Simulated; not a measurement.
## YbMgGe, space group Pnma: a conversion between chain and input file, step by step

Program: the Python package of the program (0.2.0).

Input file `ybmgge.yaml`:
```yaml
crystal:
  lattice:
    - [7.477823, 0.0, 0.0]
    - [0.0, 4.433475, 0.0]
    - [0.0, 0.0, 8.330725]
  atoms:
    - { symbol: Yb, position: [0.979485, 0.75, 0.319918] }
    - { symbol: Yb, position: [0.020515, 0.25, 0.680082] }
    - { symbol: Yb, position: [0.479485, 0.75, 0.180082] }
    - { symbol: Yb, position: [0.520515, 0.25, 0.819918] }
    - { symbol: Mg, position: [0.856231, 0.75, 0.937139] }
    - { symbol: Mg, position: [0.143769, 0.25, 0.062861] }
    - { symbol: Mg, position: [0.356231, 0.75, 0.562861] }
    - { symbol: Mg, position: [0.643769, 0.25, 0.437139] }
    - { symbol: Ge, position: [0.733116, 0.75, 0.615882] }
    - { symbol: Ge, position: [0.266884, 0.25, 0.384118] }
    - { symbol: Ge, position: [0.233116, 0.75, 0.884118] }
    - { symbol: Ge, position: [0.766884, 0.25, 0.115882] }
kpoints:
  mp_grid: { kspacing: 0.3 }
hamiltonian:
  xc: pbesol
scf:
  occupations: { method: cold, width: 0.15 }
basis:
  ecutwfc: "18 Ha"
output:
  stress: true
  eigenvalues: true
relax:
  f_tol: 0.02
  cell: {}
```

Interactive session:
```pycon
>>> import dft as az
>>> base = az.Calculation.from_yaml("ybmgge.yaml")
>>> print(base.to_python())
(
    az.Lattice.of(((7.477823, 0.0, 0.0), (0.0, 4.433475, 0.0), (0.0, 0.0, 8.330725)))
    .atom("Yb", (0.979485, 0.75, 0.319918))
    .atom("Yb", (0.020515, 0.25, 0.680082))
    .atom("Yb", (0.479485, 0.75, 0.180082))
    .atom("Yb", (0.520515, 0.25, 0.819918))
    .atom("Mg", (0.856231, 0.75, 0.937139))
    .atom("Mg", (0.143769, 0.25, 0.062861))
    .atom("Mg", (0.356231, 0.75, 0.562861))
    .atom("Mg", (0.643769, 0.25, 0.437139))
    .atom("Ge", (0.733116, 0.75, 0.615882))
    .atom("Ge", (0.266884, 0.25, 0.384118))
    .atom("Ge", (0.233116, 0.75, 0.884118))
    .atom("Ge", (0.766884, 0.25, 0.115882))
    .calculation()
    .basis(cutoff=489.804952427784)
    .kpoints(spacing=0.3)
    .functional("pbesol")
    .occupations(method="cold", width=0.15)
    .relax(force_tolerance=0.02, cell=True)
    .stress()
    .band_table(publish=True)
)
```

The input is only written out: it wasn't run, and its settings aren't tested. The structure comes from a database and needn't be a stable phase.

Cost: the run behind this (12 atoms in its input) took 0.5 s (wall time) on one thread of AMD EPYC 7R43 (Zen 3). The host was shared with other jobs. The program was a development build.
